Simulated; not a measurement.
# Ta2CoO6 (P4_2/mnm): further runs on one cell, part 2 of 2

Aim: for Ta2CoO6 (P4_2/mnm) in the cell below, make these runs: band edges over the zone; levels beside the band edges.

DFT PBE+U (U_eff = 3.3 eV on Co 3d), scalar-relativistic, plane waves, PAW. The steps go on from the part before.

## 3. Levels beside the edges

input.yaml reads:

```yaml
crystal:
  lattice:
    - [4.8040291048, 0.0, 0.0]
    - [0.0, 4.8040291048, 0.0]
    - [0.0, 0.0, 9.2044645643]
  atoms:
    - { symbol: Ta, position: [0.0, 0.0, 0.3306261506] }
    - { symbol: Ta, position: [0.5, 0.5, 0.8306261506] }
    - { symbol: Ta, position: [0.5, 0.5, 0.1693738494] }
    - { symbol: Ta, position: [0.0, 0.0, 0.6693738494] }
    - { symbol: Co, position: [0.0, 0.0, 0.0], spin: 2.85 }
    - { symbol: Co, position: [0.5, 0.5, 0.5], spin: 2.85 }
    - { symbol: O, position: [0.312362629, 0.312362629, 0.0] }
    - { symbol: O, position: [0.187637371, 0.812362629, 0.5] }
    - { symbol: O, position: [0.687637371, 0.687637371, 0.0] }
    - { symbol: O, position: [0.812362629, 0.187637371, 0.5] }
    - { symbol: O, position: [0.2948202168, 0.2948202168, 0.3223415421] }
    - { symbol: O, position: [0.2051797832, 0.7948202168, 0.8223415421] }
    - { symbol: O, position: [0.7051797832, 0.7051797832, 0.3223415421] }
    - { symbol: O, position: [0.7948202168, 0.2051797832, 0.8223415421] }
    - { symbol: O, position: [0.7948202168, 0.2051797832, 0.1776584579] }
    - { symbol: O, position: [0.7051797832, 0.7051797832, 0.6776584579] }
    - { symbol: O, position: [0.2051797832, 0.7948202168, 0.1776584579] }
    - { symbol: O, position: [0.2948202168, 0.2948202168, 0.6776584579] }
basis:
  ecutwfc: 420
  ecutrho_ratio: 4
kpoints:
  mp_grid: { grid: [4, 4, 2] }
hamiltonian:
  xc: pbe
  hubbard: { sites: [{ species: Co, l: d, u_eff: 3.3 }] }
scf:
  occupations: { method: gaussian, width: 0.05 }
  lower_state_search: "off"
output:
  forces: true
  stress: true
  eigenvalues: true
  populations: true
  hubbard: { sites: [{ species: Co, l: d }] }
  eigenstates:
    kpoints:
      - [0.0, 0.5, 0.5]
      - [0.0152917, 0.5, 0.5]
      - [-0.0152917, 0.5, 0.5]
      - [0.0, 0.5152917, 0.5]
      - [0.0, 0.4847083, 0.5]
      - [0.0, 0.5, 0.529298721]
      - [0.0, 0.5, 0.470701279]
      - [0.010812864, 0.510812864, 0.5]
      - [-0.010812864, 0.489187136, 0.5]
      - [0.010812864, 0.5, 0.520717324]
      - [-0.010812864, 0.5, 0.479282676]
      - [0.0, 0.510812864, 0.520717324]
      - [0.0, 0.489187136, 0.479282676]
      - [0.008828667, 0.508828667, 0.516915624]
      - [-0.008828667, 0.491171333, 0.483084376]
      - [0.151042, 0.15625, 0.0]
      - [0.1663337, 0.15625, 0.0]
      - [0.1357503, 0.15625, 0.0]
      - [0.151042, 0.1715417, 0.0]
      - [0.151042, 0.1409583, 0.0]
      - [0.151042, 0.15625, 0.029298721]
      - [0.151042, 0.15625, -0.029298721]
      - [0.161854864, 0.167062864, 0.0]
      - [0.140229136, 0.145437136, 0.0]
      - [0.161854864, 0.15625, 0.020717324]
      - [0.140229136, 0.15625, -0.020717324]
      - [0.151042, 0.167062864, 0.020717324]
      - [0.151042, 0.145437136, -0.020717324]
      - [0.159870667, 0.165078667, 0.016915624]
      - [0.142213333, 0.147421333, -0.016915624]
    e_range: [-4.301306, 4.301306]
magnetization:
  spin_polarized: true
checkpoint:
  read: start.run
  write: ck
  compress: false
  write_wavefunctions: false
  write_every: 100000
```

It reads its starting density from start.run, saved by an earlier run on this cell.

Command:

```
$ dft run input.yaml --threads 8 --pin off --max-ram 22528MiB --backend cpu --events-out ev --progress --plain --runs-dir out
```

What it wrote:

```text
Warning: RAYON_NUM_THREADS=8 ignored (pool sized by the plan → 8); use --threads N
Ta: projections on atomic orbitals take those of the free atom [Kr 4d10 4f14] 5s2 5p6 5d3 6s2, of charge +0.00 (hamiltonian.pseudopotentials.projection_atoms); the dataset's partial waves leave at most 6.0e-5 of an orbital's norm unspanned inside its sphere
Co: projections on atomic orbitals take those of the free atom [Ne] 3s2 3p6 3d7 4s2, of charge +0.00 (hamiltonian.pseudopotentials.projection_atoms); the dataset's partial waves leave at most 1.4e-6 of an orbital's norm unspanned inside its sphere
O: projections on atomic orbitals take those of the free atom [He] 2s2 2p4, of charge +0.00 (hamiltonian.pseudopotentials.projection_atoms); the dataset's partial waves leave at most 1.9e-8 of an orbital's norm unspanned inside its sphere
Engine: dft, x86_64-unknown-linux-gnu
Pseudopotentials: kind: paw
Pseudopotential: Ta, paw, valence charge 13, recommended cutoff 420 eV (normal), Ta.paw
Pseudopotential: Co, paw, valence charge 17, recommended cutoff 420 eV (normal), Co.paw
Pseudopotential: O, paw, valence charge 6, recommended cutoff 420 eV (normal), O.paw
Functional definition: PBE
  parameter kappa = 0.804
  parameter beta = 0.06672455060314922
  exchange = pbe_x(kappa = kappa, mu = beta*pi^2/3)
  correlation = pbe_c(beta = beta)
Crystal: 18 atoms, lattice volume = 212.427 Å³
Basis set: ecut = 420 eV, 4139 PW (Γ), exchange–correlation on 72×72×128 points (8 copies of the dense FFT grid, shifted against one another)
Bands: 100, of which v1, the nominal top of the filled ones, is band 79 counted from 1 (78 counted from 0)
Symmetry: 16 space group operations
Space group: P42/mnm (ITA 136), of the structure as read, at distance tolerance 6.0e-5 Å
Magnetic group: BNS 136.495 (UNI 1155), of the structure as read, at distance tolerance 6.0e-5 Å
k-points: 12 of 32
Non-local potential: Ta, projectors of the file, l = 0: 3, l = 1: 2, l = 2: 2, l = 3: 1
Non-local potential: Co, projectors of the file, l = 0: 3, l = 1: 2, l = 2: 3, l = 3: 1
Non-local potential: O, projectors of the file, l = 0: 2, l = 1: 2, l = 2: 1
PAW form: soft (Blöchl's): semilocal exchange-correlation on the pseudo side does not see the compensation charge
PAW one-centre angular grid: Ta, 590 points (default); XC on 64 Gauss nodes
PAW one-centre angular grid: Co, 590 points (default); XC on 64 Gauss nodes
PAW one-centre angular grid: O, 110 points (default); XC on 64 Gauss nodes
Initial density: read from a saved state, or passed on in memory by an earlier SCF of this step, an earlier step, the calling program or the single point that the run made first
Starting moments: Σ|m| = 5.7 μB on 2 of 18 sites; this step starts from the density that it was given
Initial wavefunctions: pseudopotential atomic-orbital guess
Functional: x = pbe(κ = 0.804, μ = 0.2195149727645171), c = pbe(β = 0.06672455060314922)
iter 1 solved again at ethr=3.83e-8 eV; its pass at ethr=3.10e-3 eV (dr2=6.04e-5 eV) is discarded
SCF iter   1: F=—  HF=-56802.158663 eV  |F-HF|=—  |Δ(HF+E_count)|=         —  Δρ=2.46e-7 (↑2.21e-7 ↓2.46e-7)  dr2=1.68e-10  dr2_m=4.30e-11  M=6.000 μB ∫|m|=6.068 μB  β_m=0.30  ethr=3.83e-8  ⟨swp⟩=4.1  Hψ=16354  notcnv=0
eigensolver tolerance schedule: the retry pair's looser diagonalisation over-reported the residual by 360464.15 of it (diagonalisation noise at an unbounded share of the residual, at the tolerance the schedule requests for it); recorded, not acted on — ethr = c·dr2/N_el stays at c = 1.0e-1
preconditioner: auto → Resta (q_TF=auto, 2.597 Å⁻¹)  ε∞=6.7  [insulator: Δε(μ)=2.806 eV  Ē_g=11.217 eV  σ=0.050 eV  W_gap=1.00  n_scr=54 (ndim 8)  ℏωp=26.7 eV  f_vac=0.048  D(μ)=0.00/eV (n_scr^D=0)  ε∞_Penn≈6.7]
spin=Collinear: Resta preconditioning applied to the charge; magnetization (m = ρ↑ − ρ↓) channel mixes plain (no charge-response kernel on spin).
SCF iter   2: F=-56802.158663 eV  HF=-56802.158663 eV  |F-HF|=2.18e-11  |Δ(HF+E_count)|=   5.79e-8  Δρ=2.77e-7 (↑1.37e-7 ↓2.77e-7)  dr2=1.02e-10  dr2_m=3.03e-11  M=6.000 μB ∫|m|=6.068 μB  ethr=1.00e-12  ⟨swp⟩=7.7  Hψ=8314  notcnv=0
SCF 1 converged in 2 iterations: F = -56802.158663 eV  dr2 = 1.02e-10
NSCF: frozen V_eff on 30 k-points
SCF converged after 2 iterations
Magnetization: 6.0000 μB (82.0000 up, 76.0000 down)
Absolute magnetization: 6.0637 μB (∫|ρ↑−ρ↓|, with the PAW one-centre terms)
Spin contamination: 0.0119 ħ² per cell (⟨S²⟩ above its minimum at these occupations)
Per-site moments (μB) at R_I (Å): [(0.01016643066986017, 0.8172906464772863), (0.010166430669860813, 0.8172906464772863), (0.010166430669860135, 0.8172906464772863), (0.010166430669860442, 0.8172906464772864), (2.5931740555816836, 0.8753941701146453), (2.5931740555816805, 0.8753941701146453), (0.026707811498074198, 0.8307105500900245), (0.026707811498073882, 0.8307105500900245), (0.026707811498074167, 0.8307105500900245), (0.026707811498074278, 0.8307105500900245), (0.03308031435618808, 0.8172906464772866), (0.033080314356188426, 0.8172906464772864), (0.033080314356188134, 0.8172906464772863), (0.03308031435618838, 0.8172906464772864), (0.033080314356188224, 0.8172906464772863), (0.033080314356188155, 0.8172906464772863), (0.033080314356188106, 0.8172906464772863), (0.03308031435618823, 0.8172906464772866)]
Free energy (F): -56802.158663 eV
Harris-Foulkes:  -56802.158663 eV  (|F-HF|=2.18e-11)
Internal energy: -56802.158663 eV  (E = F + TS)
E sigma→0 (E₀):  -56802.158663 eV
Fermi energy:    10.743408 eV
--- Per-component energies (eV) ---
  E_band       = -1610.021960
  E_kinetic    = 4428.980064
  E_local      = -14931.701361  (includes V_loc(G=0)·N_el)
  E_nonlocal   = 1562.069377
  E_hartree    = 5775.512129
  E_xc         = -2062.133292
  E_vxc        = -2335.708849  (∫ρ·V_xc dr)
  E_hubbard    = 1.019920  (on-site DFT+U / exact-exchange correction)
  E_vhub       = -21.833362  (the Hubbard potential's part of the band-sum identity)
  E_paw        = -38520.109353  (= ΣΔE_a)
  E_vpaw       = -1862.881554  (= ΣTr[D̂ρ^β])
  E_aug_tail   = 0.029534  (compensation charges beyond the density's cutoff)
  E_ewald      = -13055.825682
  E_smearing   = -0.000000  (= −TS)
  E_closure    = 0.000000  (closes the sum)
  Σ components = -56802.158663   (vs F -56802.158663, Δ=0.00e0)
--- Forces (eV/Å), atoms counted from 1 ---
  atom   1  Ta    -0.00000000     0.00000000     0.00241055
  atom   2  Ta     0.00000000     0.00000000     0.00241055
  atom   3  Ta     0.00000000     0.00000000    -0.00241055
  atom   4  Ta    -0.00000000     0.00000000    -0.00241055
  atom   5  Co     0.00000000    -0.00000000     0.00000000
  atom   6  Co     0.00000000     0.00000000     0.00000000
  atom   7  O      0.00556365     0.00556365     0.00000000
  atom   8  O     -0.00556365     0.00556365     0.00000000
  atom   9  O     -0.00556365    -0.00556365     0.00000000
  atom  10  O      0.00556365    -0.00556365     0.00000000
  atom  11  O     -0.00238389    -0.00238389     0.00167393
  atom  12  O      0.00238389    -0.00238389     0.00167393
  atom  13  O      0.00238389     0.00238389     0.00167393
  atom  14  O     -0.00238389     0.00238389     0.00167393
  atom  15  O     -0.00238389     0.00238389    -0.00167393
  atom  16  O      0.00238389     0.00238389    -0.00167393
  atom  17  O      0.00238389    -0.00238389    -0.00167393
  atom  18  O     -0.00238389    -0.00238389    -0.00167393
  max |Σ_I F_I| component: 9.97e-18 eV/Å
--- Stress (GPa, compression-positive) ---
       -0.024211       0.000000       0.000000
        0.000000      -0.024211       0.000000
        0.000000       0.000000       0.040701
  P = ⅓ Tr σ = -0.0026 GPa (-0.026 kbar)
--- Band table (eV; the first three rows and the last of 24) ---
  k-point 0 ↑: bands = ["-86.3897", "-86.3897", "-58.4729", "-58.4694", "-58.4630", "-58.4594", "-49.9710", "-49.9710", "-49.7844", "-49.7844", "-49.2086", "-49.2086", "-25.2460", "-25.2226", "-25.0532", "-25.0532", "-25.0147", "-25.0147", "-24.9776", "-24.9515", "-24.9425", "-24.9425", "-24.9055", "-24.9055", "-8.8945", "-8.2371", "-7.9736", "-7.6903", "-7.6903", "-7.6475", "-7.6451", "-7.2428", "-7.2428", "-7.2241", "-6.9457", "-6.9457", "2.9317", "3.2729", "3.9128", "4.0810", "4.1220", "4.1660", "4.4982", "4.6782", "4.6782", "4.8245", "4.8388", "4.8388", "4.8893", "4.9656", "4.9656", "5.0761", "5.2253", "5.5666", "5.8233", "5.9063", "6.2396", "6.2396", "6.5260", "6.5260", "6.8936", "6.8936", "6.9238", "7.0865", "7.1423", "7.3020", "7.5712", "7.5815", "7.5815", "7.7343", "7.7343", "7.8103", "7.8103", "8.1880", "8.2539", "8.3300", "8.4931", "8.5882", "8.5882", "9.2330", "9.2764", "9.2764", "12.2121", "12.6596", "13.1218", "13.1402", "13.4510", "13.6147", "13.7326", "13.7326", "13.9895", "13.9895", "14.8473", "14.8952", "15.2797", "16.5296", "17.3253", "17.3806", "17.8986", "18.2678"]
  k-point 1 ↑: bands = ["-86.3897", "-86.3897", "-58.4713", "-58.4713", "-58.4610", "-58.4610", "-49.9710", "-49.9710", "-49.7844", "-49.7844", "-49.2086", "-49.2086", "-25.2341", "-25.2341", "-25.0469", "-25.0469", "-25.0258", "-25.0258", "-24.9648", "-24.9648", "-24.9303", "-24.9303", "-24.9130", "-24.9130", "-8.6550", "-8.6550", "-7.7728", "-7.7728", "-7.6938", "-7.6938", "-7.3820", "-7.3820", "-7.2335", "-7.2335", "-6.9515", "-6.9515", "3.3149", "3.3149", "3.5609", "3.5609", "4.2838", "4.2838", "4.3299", "4.3299", "4.6348", "4.6348", "4.7381", "4.7381", "5.1772", "5.1772", "5.2567", "5.2567", "5.6201", "5.6201", "5.8310", "5.8310", "6.2634", "6.2634", "6.7631", "6.7631", "6.8855", "6.8855", "6.9676", "6.9676", "7.2722", "7.2722", "7.2726", "7.2726", "7.5228", "7.5228", "7.7889", "7.7889", "7.8972", "7.8972", "8.1949", "8.1949", "8.6886", "8.6886", "9.0542", "9.0542", "9.1712", "9.1712", "12.6430", "12.6430", "12.9579", "12.9579", "13.4926", "13.4926", "13.6833", "13.6833", "14.0445", "14.0445", "15.1051", "15.1051", "15.8110", "15.8110", "16.8866", "16.8866", "18.2960", "18.2960"]
  k-point 2 ↑: bands = ["-86.3897", "-86.3897", "-58.4723", "-58.4699", "-58.4625", "-58.4600", "-49.9710", "-49.9710", "-49.7844", "-49.7844", "-49.2086", "-49.2086", "-25.2455", "-25.2300", "-25.0379", "-25.0362", "-25.0146", "-25.0073", "-24.9776", "-24.9567", "-24.9561", "-24.9444", "-24.9176", "-24.9101", "-8.7007", "-8.1170", "-7.9811", "-7.9298", "-7.8168", "-7.6786", "-7.3142", "-7.3031", "-7.2837", "-7.2476", "-7.1324", "-6.9367", "3.3275", "3.5368", "3.9919", "4.0354", "4.2076", "4.2802", "4.4065", "4.4972", "4.5866", "4.7284", "4.7663", "4.8507", "4.9640", "5.0900", "5.1075", "5.1867", "5.2680", "5.6128", "5.6311", "5.8761", "6.0193", "6.1278", "6.4549", "6.4641", "6.6335", "6.6979", "7.0388", "7.1429", "7.2190", "7.3716", "7.4304", "7.4339", "7.4433", "7.6380", "7.6690", "7.9536", "7.9812", "8.0633", "8.3987", "8.4901", "8.5510", "8.5597", "8.9023", "9.0083", "9.0799", "9.1026", "12.2547", "12.8346", "12.9522", "13.1237", "13.4328", "13.4621", "13.6038", "13.7547", "14.1390", "14.3682", "14.6107", "15.0560", "15.7326", "16.3908", "17.5777", "17.6044", "17.6743", "18.1464"]
  k-point 11 ↓: bands = ["-83.1082", "-83.1082", "-58.4610", "-58.4610", "-58.4512", "-58.4512", "-46.5334", "-46.5334", "-46.5147", "-46.5147", "-46.2863", "-46.2863", "-25.2128", "-25.2128", "-25.0435", "-25.0435", "-25.0211", "-25.0211", "-24.9457", "-24.9457", "-24.9129", "-24.9129", "-24.8973", "-24.8973", "-8.2348", "-8.2348", "-7.9209", "-7.9209", "-7.6932", "-7.6932", "-7.2572", "-7.2572", "-7.2372", "-7.2372", "-6.9478", "-6.9478", "3.4600", "3.4600", "4.0099", "4.0099", "4.5095", "4.5095", "4.5336", "4.5336", "4.7867", "4.7867", "5.2187", "5.2187", "5.8585", "5.8585", "6.4660", "6.4660", "6.6505", "6.6505", "6.8464", "6.8464", "7.1155", "7.1155", "7.2363", "7.2363", "7.2944", "7.2944", "7.6306", "7.6306", "7.6701", "7.6701", "8.0244", "8.0244", "8.2971", "8.2971", "8.4880", "8.4880", "8.6581", "8.6581", "8.8705", "8.8705", "12.4863", "12.4863", "12.5033", "12.5033", "12.7488", "12.7488", "13.4164", "13.4164", "13.5464", "13.5464", "13.6177", "13.6177", "14.1302", "14.1302", "14.2267", "14.2267", "14.3012", "14.3012", "16.8215", "16.8215", "17.8870", "17.8870", "17.9095", "17.9095"]
Occupation matrices written to <dir>
--- Löwdin populations: 18 sites ---
  site symbol       q [e]    m [muB]
     0     Ta     11.2620     0.0241
     1     Ta     11.2620     0.0241
     2     Ta     11.2620     0.0241
     3     Ta     11.2620     0.0241
     4     Co     15.6854     2.7012
     5     Co     15.6854     2.7012
     6      O      6.7447     0.0351
     7      O      6.7447     0.0351
     8      O      6.7447     0.0351
     9      O      6.7447     0.0351
    10      O      6.7359     0.0432
    11      O      6.7359     0.0432
    12      O      6.7359     0.0432
    13      O      6.7359     0.0432
    14      O      6.7359     0.0432
    15      O      6.7359     0.0432
    16      O      6.7359     0.0432
    17      O      6.7359     0.0432
  spilling = 0.004528 (of n_electrons = 158.000000)
--- Occupation matrices: 2 shells (run DFT+U table (all-electron-ortho-atomic); ε = 9.64e-4) ---
  Co4 d_3D: site group D2h (mmm)
  Co4 d_3D up     Tr n = 4.9703  λ = 0.989 0.992 0.994 0.997 0.998  [xy 0.98 Ag(1.00) | xz 0.50 B3g(1.00) | z2 0.98 Ag(1.00) | 2× x2-y2 0.50 B2g(0.50)]
  Co4 d_3D dn     Tr n = 2.2640  λ = 0.039 0.121 0.129 0.983 0.993  [x2-y2 1.00 B1g(1.00) | z2 0.58 Ag(1.00) | xz 0.50 B3g(1.00) | xy 0.58 Ag(1.00) | xz 0.50 B2g(1.00)]
  Co5 d_3D: site group D2h (mmm)
  Co5 d_3D up     Tr n = 4.9703  λ = 0.989 0.992 0.994 0.997 0.998  [xy 0.98 Ag(1.00) | xz 0.50 B3g(1.00) | z2 0.98 Ag(1.00) | 2× x2-y2 0.50 B2g(0.50)]
  Co5 d_3D dn     Tr n = 2.2640  λ = 0.039 0.121 0.129 0.983 0.993  [x2-y2 1.00 B1g(1.00) | z2 0.58 Ag(1.00) | xz 0.50 B3g(1.00) | xy 0.58 Ag(1.00) | xz 0.50 B2g(1.00)]
  Tr n, λ and their labels are of the run-group-symmetrised matrices; stabiliser: 16 of 32 elements of G0×{1,Θ} (closed), max defect 2.2e-15 at τ = 2.0e-4
```

Run time: 7.4 s. Hardware: 8 threads of Intel Xeon 6975P-C (Granite Rapids), shared host; peak memory 2 GiB.

This gives: volume 11.802 Å³/atom, pressure 0.00 GPa, mesh gap 2.81 eV, moments in the atoms' spheres Co 2.59 μB.

## 4. Summary of results

The summary covers parts 1 to 2.

| quantity | value |
| --- | --- |
| electron masses along seven directions | 1.08 to 2.00 mₑ |
| hole masses along seven directions | 0.66 to 8.23 mₑ |

**Reading.** With a Hubbard U or exact exchange the result depends on the state in which the open shell ends, and a lower one can't be excluded. Spin–orbit coupling is left out, though the cell holds Ta; in elements this heavy it can shift levels and gaps by tenths of an eV.
